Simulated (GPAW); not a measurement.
**TaReSe4: band structure with PBEsol**

TaReSe4:

```
Re Ta Se
1.0
     3.45394    0.00000    0.00000
    -1.72697    2.99120    0.00000
     0.00000    0.00000   12.92201
Re Ta Se
1 1 4
Direct
  0.33333 0.66667 0.50000
  0.00000 0.00000 0.00000
  0.33333 0.66667 0.86983
  0.00000 0.00000 0.62177
  0.00000 0.00000 0.37823
  0.33333 0.66667 0.13017
```

The cell comes from a database or a generator and needn't be the stable form of this composition.

```
Program             : GPAW 26.7.0
Task                : band structure
Functional          : PBEsol
Potentials or basis : PAW data sets generated in the run's folder for this functional
Cutoff              : 600 eV
Basis               : pw
k mesh              : 6 × 6 × 2
Occupations         : fermi-dirac, width 0.05 eV
Spin                : no spin polarisation
Maxiter             : 150
Band path           : GMKGALHA,LM,KH
Band points         : 80
```

The pressure is -4.9 GPa, the largest force is 0.619 eV/Å and the band gap along the path is none (metal or under the smearing width).

Forces on the atoms (eV/Å):
```
Re   0.000  0.000  0.000
Ta   0.000  0.000  0.000
Se   0.000  0.000  0.402
Se   0.000  0.000 -0.619
Se   0.000  0.000  0.619
Se   0.000  0.000 -0.402
```

Stress tensor (GPa, compression positive):
```
-4.86  0.00  0.00
 0.00 -4.86  0.00
 0.00  0.00 -5.05
```

Levels at the corners of the path, in eV from the Fermi level:
```csv
point,band 21,band 22,band 23,band 24,band 25,band 26,band 27,band 28,band 29,band 30
Γ,-1.35,-0.92,-0.92,-0.82,0.63,1.13,1.13,1.50,1.50,3.10
M,-2.55,-2.24,-1.81,-1.01,-0.48,-0.04,0.24,2.08,2.62,2.87
K,-3.49,-2.62,-1.90,-1.72,-0.81,0.60,1.33,1.43,2.11,2.65
Γ,-1.35,-0.92,-0.92,-0.82,0.63,1.13,1.13,1.50,1.50,3.10
A,-1.95,-0.92,-0.92,-0.84,0.78,1.13,1.13,1.51,1.51,3.10
L,-2.53,-2.24,-1.83,-1.02,-0.46,-0.04,0.24,2.11,2.63,3.13
H,-3.16,-2.86,-1.99,-1.73,-0.81,0.56,1.37,1.59,2.11,2.58
A,-1.95,-0.92,-0.92,-0.84,0.78,1.13,1.13,1.51,1.51,3.10
L,-2.53,-2.24,-1.83,-1.02,-0.46,-0.04,0.24,2.11,2.63,3.13
M,-2.55,-2.24,-1.81,-1.01,-0.48,-0.04,0.24,2.08,2.62,2.87
K,-3.49,-2.62,-1.90,-1.72,-0.81,0.60,1.33,1.43,2.11,2.65
H,-3.16,-2.86,-1.99,-1.73,-0.81,0.56,1.37,1.59,2.11,2.58
```

It took 5.4 min on 1 thread of Arm Neoverse V2, with other jobs on the host, peak memory 0.81 GiB.

Caveat: spin-orbit coupling is left out, which moves the levels of the heavy elements; this functional lacks dispersion, which binds the layers, so the pressure and a relaxed spacing across them are unreliable.
